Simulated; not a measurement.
# Mg2Nb3C3: one candidate of a structure search, part 2 of 3

The task: take a trial cell of Mg2Nb3C3 to zero force and stress.

DFT PBE, scalar-relativistic, plane waves, PAW.

## 4. Spin check on a coarse mesh

Contents of input.yaml:

```yaml
crystal:
  lattice:
    - [1.5965658542, 0.9217777257, 12.7436510197]
    - [-1.5965658542, 0.9217777257, 12.7436510197]
    - [0.0, -1.8435554513, 12.7436510197]
  atoms:
    - { symbol: Mg, position: [0.3986963279, 0.3986963279, 0.3986963279] }
    - { symbol: Mg, position: [0.6013036721, 0.6013036721, 0.6013036721] }
    - { symbol: Nb, position: [0.0, 0.0, 0.0], spin: 1.0 }
    - { symbol: Nb, position: [0.1358551942, 0.1358551942, 0.1358551942], spin: 1.0 }
    - { symbol: Nb, position: [0.8641448058, 0.8641448058, 0.8641448058], spin: 1.0 }
    - { symbol: C, position: [0.5, 0.5, 0.5] }
    - { symbol: C, position: [0.3016042939, 0.3016042939, 0.3016042939] }
    - { symbol: C, position: [0.6983957061, 0.6983957061, 0.6983957061] }
basis:
  ecutwfc: 420
kpoints:
  mp_grid: { grid: [6, 6, 6] }
hamiltonian:
  xc: pbe
scf:
  occupations: { method: gaussian, width: 0.1 }
  lower_state_search: "off"
output:
  forces: true
  stress: true
  eigenvalues: true
  populations: true
magnetization:
  spin_polarized: true
```

Run with:

```console
$ dft run input.yaml --threads 1 --pin off --max-ram 2560MiB --backend cpu --events-out ev --progress --plain --runs-dir out
```

Standard output (excerpt; [...] marks lines left out):

```text
[...]
SCF converged after 23 iterations
Magnetization: -0.0008 μB (35.4996 up, 35.5004 down)
Absolute magnetization: 0.0008 μB (∫|ρ↑−ρ↓|, with the PAW one-centre terms)
Spin contamination: 0.0000 ħ² per cell (⟨S²⟩ above its minimum at these occupations)
[...]
Free energy (F): -18257.571995 eV
[...]
E sigma→0 (E₀):  -18257.548640 eV
Entropy (-TS):   -0.046710 eV (-5.839 meV/atom)
Fermi energy:    12.776726 eV
[...]
  P = ⅓ Tr σ = 0.0028 GPa (0.028 kbar)
--- Band table (eV; the first three rows and the last of 64) ---
[...]
--- Löwdin populations: 8 sites ---
  site symbol       q [e]    m [muB]
     0     Mg      8.7019    -0.0000
     1     Mg      8.7019    -0.0000
     2     Nb     12.3671     0.0000
     3     Nb     12.8555    -0.0003
     4     Nb     12.8555    -0.0003
     5      C      4.5822    -0.0000
     6      C      5.1930    -0.0001
     7      C      5.1930    -0.0001
  spilling = 0.007747 (of n_electrons = 71.000000)
```

Wall time 20 s (1 thread of Intel Xeon 6975P-C (Granite Rapids), shared host); peak memory 0.56 GiB.

Per atom:

| atom | Löwdin electrons |
| --- | --- |
| Mg1 | 8.70 |
| Mg2 | 8.70 |
| Nb3 | 12.37 |
| Nb4 | 12.86 |
| Nb5 | 12.86 |
| C6 | 4.58 |
| C7 | 5.19 |
| C8 | 5.19 |

The Löwdin counts miss 0.55 of the 71 electrons, which the atomic orbitals do not span, so they are no charges.

The same cell is solved with trial moments on Nb. The largest site moment that stays is 0.00 μB and the cell's total 0.00 μB. The workflow keeps spin only above 0.25 μB on a site, so the next run goes without spin.

[end of part 2 of 3]
